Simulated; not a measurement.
**Ti: energy landscapes**

This session takes Ti and sets out to get the zone-centre phonons and trace the energy along mode 1.

Method: DFT r2SCAN, scalar-relativistic, plane waves, PAW.

**1. The structure to begin with**

Symmetry: Im-3m, No. 229, cubic system. The conventional cell has a = 3.282 Å, b = 3.282 Å, c = 3.282 Å, α = 90.00°, β = 90.00°, γ = 90.00°. Ti (site symmetry m-3m) has 8 Ti at 2.84 Å in its first shell of neighbours.

As a file:

```
CELL_PARAMETERS angstrom
-1.64100 1.64100 1.64100
1.64100 -1.64100 1.64100
3.28200 3.28200 0.00000
ATOMIC_POSITIONS crystal
Ti 0.00000 0.00000 0.00000
Ti 0.50000 0.50000 0.50000
```

The cell is taken as given, not relaxed at this level.

**2. The reference: the undisturbed cell on the scan's mesh**

Input file input.yaml:

```yaml
crystal:
  lattice:
    - [-1.641, 1.641, 1.641]
    - [1.641, -1.641, 1.641]
    - [3.282, 3.282, 0.0]
  atoms:
    - { symbol: Ti, position: [0.0, 0.0, 0.0] }
    - { symbol: Ti, position: [0.5, 0.5, 0.5] }
basis:
  ecutwfc: 500
kpoints:
  mp_grid: { grid: [18, 18, 10] }
hamiltonian:
  xc: r2scan
scf:
  occupations: { method: gaussian, width: 0.15 }
output:
  forces: true
  stress: true
  eigenvalues: true
  write_density: true
  write_potential: true
  elf: true
  volumetric_format: npy
```

Command:

```sh
$ dft run input.yaml --threads 2 --pin off --max-ram 5120MiB --backend cpu --events-out ev --progress --plain --runs-dir out
```

Log (excerpt; [...] marks lines left out):

```text
Warning: RAYON_NUM_THREADS=2 ignored (pool sized by the plan → 2); use --threads N
[...]
Pseudopotentials: kind: paw
Pseudopotential: Ti, paw, valence charge 12, recommended cutoff 500 eV (meta_gga), Ti.paw
Functional definition: r2SCAN
[...]
Crystal: 2 atoms, lattice volume = 35.352 Å³
Basis set: ecut = 500 eV, 873 PW (Γ), exchange–correlation on 96×96×144 points (64 copies of the dense FFT grid, shifted against one another)
Bands: 16, of which v1, the nominal top of the filled ones, is band 12 counted from 1 (11 counted from 0)
Symmetry: 16 space group operations
Space group: Im-3m (ITA 229), of the structure as read, at distance tolerance 3.3e-5 Å
k-points: 546 of 3240
[...]
SCF iter   1: F=—  HF=-5008.446294 eV  |F-HF|=—  |Δ(HF+E_count)|=         —  Δρ=1.47e-2  dr2=6.71e-2  dr2_τ=1.25e-2  ethr=1.77e-3  ⟨swp⟩=3.2  Hψ=36533  notcnv=0
[...]
SCF iter   6: F=-5008.483578 eV  HF=-5008.483578 eV  |F-HF|=7.75e-9  |Δ(HF+E_count)|=   2.32e-7  Δρ=9.37e-6  dr2=2.63e-8  dr2_τ=4.92e-10  ethr=4.17e-10  ⟨swp⟩=7.9  Hψ=53842  notcnv=0
[...]
SCF converged after 6 iterations
Free energy (F): -5008.483578 eV
[...]
E sigma→0 (E₀):  -5008.457999 eV
Entropy (-TS):   -0.051157 eV (-25.579 meV/atom)
Fermi energy:    12.860766 eV
[...]
--- Forces (eV/Å), atoms counted from 1 ---
  atom   1  Ti     0.00000000     0.00000000     0.00000000
  atom   2  Ti     0.00000000     0.00000000     0.00000000
[...]
--- Stress (GPa, compression-positive) ---
       -2.841706       0.016569       0.000000
        0.016569      -2.841706       0.000000
        0.000000       0.000000      -2.809552
  P = ⅓ Tr σ = -2.8310 GPa (-28.310 kbar)
--- Band table (eV; the first three rows and the last of 546) ---
  k-point 0: bands = ["-46.1122", "-45.9851", "-21.5790", "-21.1272", "-20.9287", "-20.9238", "-20.9236", "-20.9236", "6.5299", "10.3244", "12.5425", "13.7747", "13.9791", "13.9792", "13.9793", "15.7210"]
[...]
```

It took 23 s on 2 threads of Arm Neoverse V1, shared host; peak memory 0.65 GiB.

Density in a lattice plane of the grid's cell (edges 2.84 and 4.64 Å, at 0.000 of the third edge), which holds Ti.

Ten even steps from ' ' (0.18 e/Å³) to '@' (10.18 e/Å³):
```
@@%%++::              ::++%%
++++--..              ..--++
::..                      ..
                            
                            
                            
                            
                            
                            
                            
                            
                            
                            
                            
                            
                            
::..                      ..
++++--..              ..--++
@@%%++::              ::++%%
@@@@**--              --**@@
```
Columns run along the first of these edges and rows up along the second, over one cell in 14 and 20 even steps from the bottom left corner. Atoms in the plane (fractional): Ti at (0.00, 0.00).

ELF in the same plane.

Ten even steps from '0' (0.00) to '9' (0.63):
```
25995223225995
89973234323799
88632357532368
33223589853223
22246899986422
55678899988765
88887777777888
98876555556788
88765433345678
87654322234567
88765433345678
98876555556788
88887777777888
55678899988765
22246899986422
33223589853223
88632357532368
89973234323799
25995223225995
01796212126971
```
Columns run along the first of these edges and rows up along the second, over one cell in 14 and 20 even steps from the bottom left corner. Atoms in the plane (fractional): Ti at (0.00, 0.00).

Both are smooth fields of the valence electrons: close to the nuclei they are not physical.

Maxima of ELF outside the ion cores: 0.63 between the atoms, 1.8 Å from Ti.

The cell is repeated 2 times, 2 atoms in all. Reference values: F = -5008.4836 eV; pressure -2.83 GPa; largest force 0.000 eV/Å; gap on the mesh none (metal).

**3. Zone-centre phonons by finite displacements**

input.yaml: that of step 2 with these lines changed.

```diff
@@ -17,8 +17,8 @@
 output:
-  forces: true
-  stress: true
   eigenvalues: true
-  write_density: true
-  write_potential: true
-  elf: true
-  volumetric_format: npy
+phonons:
+  method: fd
+  supercell: [1, 1, 1]
+  amplitude: 0.02
+  eigenvectors: true
+  dielectric: false
```

Command:

```sh
$ dft run input.yaml --threads 2 --pin off --max-ram 5120MiB --backend cpu --events-out ev --progress --plain --runs-dir out
```

Log (excerpt; [...] marks lines left out):

```text
Warning: RAYON_NUM_THREADS=2 ignored (pool sized by the plan → 2); use --threads N
[...]
[... 3 set-up lines as earlier in the session ...]
[...]
Crystal: 2 atoms, lattice volume = 35.352 Å³
Basis set: ecut = 500 eV, 873 PW (Γ), exchange–correlation on 120×120×180 points (125 copies of the dense FFT grid, shifted against one another)
Bands: 16, of which v1, the nominal top of the filled ones, is band 12 counted from 1 (11 counted from 0)
[... 1 set-up line as earlier in the session ...]
k-points: 546 of 3240
[...]
SCF iter   1: F=—  HF=-5008.446291 eV  |F-HF|=—  |Δ(HF+E_count)|=         —  Δρ=1.47e-2  dr2=6.71e-2  dr2_τ=1.25e-2  ethr=1.77e-3  ⟨swp⟩=3.2  Hψ=36533  notcnv=0
[...]
  atom   1  Ti     0.00000000     0.00000000     0.00000000
  atom   2  Ti     0.00000000     0.00000000    -0.00000000
[...]
--- Band table (eV; the first three rows and the last of 546) ---
  k-point 0: bands = ["-46.1123", "-45.9852", "-21.5792", "-21.1273", "-20.9289", "-20.9239", "-20.9237", "-20.9237", "6.5299", "10.3244", "12.5424", "13.7747", "13.9791", "13.9791", "13.9792", "15.7209"]
[...]
--- Phonons: 2 displaced members + reference (amplitude 0.02 Å, Σ member SCF iterations 16) ---
  symmetry images taken by strict's conditions (phonons.symmetry_images: auto; settled by no image being taken that strict refuses)
  ASR residual: 4.489e-4 → 0.000e0 eV/Å²; symmetrization residual: 8.882e-16 eV/Å²
  largest component of a force at the reference: 1.3e-29 eV/Å
  ASR residual per site (eV/Å²): 4.49e-4 4.49e-4
  Γ frequencies (cm⁻¹): -184.56 0.00 0.00 0.00 139.88 149.90
  density of states and harmonic sums: on the 23×23×13 q-mesh, interpolated from the force constants of a 1×1×1 supercell (no non-analytic term)
  largest difference from the sums on the solved wave vectors: F 4.25e-1 eV, S 5.97e-4 and C_V 1.72e-4 eV/K
[...]
```

Wall time 2 min (2 threads of Arm Neoverse V1, shared host); peak memory 1.2 GiB.

Wavenumbers in cm⁻¹, from the file of eigenvectors (i: imaginary; no LO–TO term): 1: 185i, 2: 0, 3: 0, 4: 0, 5: 140, 6: 150. The cell doubles the primitive one, so its zone centre also holds the primitive cell's point q = (0, 0, 1/2). Three modes near zero are the rigid translations.

**4. Next: freezing in a mode**

Mode 1 of the phonon run on this cell, counted from the lowest, is frozen in: each atom moves by x times its row below, so x is the largest displacement.

```
atom      ux      uy     uz
 Ti1   0.707  -0.707  0.000
 Ti2  -0.707   0.707  0.000
```

**5. At x = -0.260 Å**

Input file input.yaml:

```yaml
crystal:
  lattice:
    - [-1.641, 1.641, 1.641]
    - [1.641, -1.641, 1.641]
    - [3.282, 3.282, 0.0]
  atoms:
    - { symbol: Ti, position: [0.0560169906, -0.0560169906, 0.0] }
    - { symbol: Ti, position: [0.4439830094, 0.5560169906, 0.5] }
basis:
  ecutwfc: 500
kpoints:
  mp_grid: { grid: [18, 18, 10] }
hamiltonian:
  xc: r2scan
scf:
  occupations: { method: gaussian, width: 0.15 }
output:
  forces: true
  stress: true
  eigenvalues: true
```

Command:

```sh
$ dft run input.yaml --threads 2 --pin off --max-ram 5120MiB --backend cpu --events-out ev --progress --plain --runs-dir out
```

Log (excerpt; [...] marks lines left out):

```text
Warning: RAYON_NUM_THREADS=2 ignored (pool sized by the plan → 2); use --threads N
[...]
[... 3 set-up lines as earlier in the session ...]
[...]
Crystal: 2 atoms, lattice volume = 35.352 Å³
Basis set: ecut = 500 eV, 873 PW (Γ), exchange–correlation on 96×96×144 points (64 copies of the dense FFT grid, shifted against one another)
Bands: 16, of which v1, the nominal top of the filled ones, is band 12 counted from 1 (11 counted from 0)
Symmetry: 8 space group operations
Space group: Cmcm (ITA 63), of the structure as read, at distance tolerance 3.3e-5 Å
k-points: 546 of 3240
[...]
SCF iter   1: F=—  HF=-5008.557317 eV  |F-HF|=—  |Δ(HF+E_count)|=         —  Δρ=1.59e-2  dr2=7.80e-2  dr2_τ=1.39e-2  ethr=1.77e-3  ⟨swp⟩=3.2  Hψ=35701  notcnv=0
[...]
SCF iter   6: F=-5008.599069 eV  HF=-5008.599069 eV  |F-HF|=3.31e-9  |Δ(HF+E_count)|=   1.75e-7  Δρ=1.07e-5  dr2=1.84e-8  dr2_τ=2.89e-9  ethr=4.17e-10  ⟨swp⟩=5.1  Hψ=36263  notcnv=0
[...]
SCF converged after 6 iterations
Free energy (F): -5008.599069 eV
[...]
E sigma→0 (E₀):  -5008.584184 eV
Entropy (-TS):   -0.029769 eV (-14.885 meV/atom)
Fermi energy:    12.915093 eV
[...]
--- Forces (eV/Å), atoms counted from 1 ---
  atom   1  Ti     0.04028576    -0.04028576     0.00000000
  atom   2  Ti    -0.04028576     0.04028576     0.00000000
[...]
--- Stress (GPa, compression-positive) ---
       -1.008081      -4.727903       0.000000
       -4.727903      -1.008081       0.000000
       -0.000000      -0.000000      -5.184454
  P = ⅓ Tr σ = -2.4002 GPa (-24.002 kbar)
--- Band table (eV; the first three rows and the last of 546) ---
  k-point 0: bands = ["-46.1280", "-45.9983", "-21.6357", "-21.0893", "-20.9699", "-20.9570", "-20.9390", "-20.8921", "6.5427", "10.3362", "12.6468", "13.7233", "13.7649", "14.2032", "14.3332", "15.2850"]
[...]
```

It took 17 s on 2 threads of Arm Neoverse V1, shared host; peak memory 0.66 GiB.

**6. x = 0.195 Å**

input.yaml: that of step 5 with these lines changed.

```diff
@@ -6,4 +6,4 @@
   atoms:
-    - { symbol: Ti, position: [0.0560169906, -0.0560169906, 0.0] }
-    - { symbol: Ti, position: [0.4439830094, 0.5560169906, 0.5] }
+    - { symbol: Ti, position: [-0.0420127429, 0.0420127429, 0.0] }
+    - { symbol: Ti, position: [0.5420127429, 0.4579872571, 0.5] }
 basis:
```

Command:

```sh
$ dft run input.yaml --threads 2 --pin off --max-ram 5120MiB --backend cpu --events-out ev --progress --plain --runs-dir out
```

Log (excerpt; [...] marks lines left out):

```text
[...]
SCF converged after 6 iterations
Free energy (F): -5008.588068 eV
[...]
E sigma→0 (E₀):  -5008.570714 eV
Entropy (-TS):   -0.034707 eV (-17.353 meV/atom)
Fermi energy:    12.890515 eV
[...]
--- Forces (eV/Å), atoms counted from 1 ---
  atom   1  Ti     0.14747943    -0.14747943     0.00000000
  atom   2  Ti    -0.14747943     0.14747943     0.00000000
[...]
--- Stress (GPa, compression-positive) ---
       -1.992216      -3.428464       0.000000
       -3.428464      -1.992216       0.000000
       -0.000000      -0.000000      -3.848293
  P = ⅓ Tr σ = -2.6109 GPa (-26.109 kbar)
--- Band table (eV; the first three rows and the last of 546) ---
  k-point 0: bands = ["-46.1314", "-46.0037", "-21.6242", "-21.1123", "-20.9680", "-20.9519", "-20.9395", "-20.9107", "6.5382", "10.3294", "12.5972", "13.7642", "13.8232", "14.1340", "14.1727", "15.4422"]
[...]
```

It took 17 s on 2 threads of Arm Neoverse V1, shared host; peak memory 0.66 GiB.

[end of part 1 of 2]
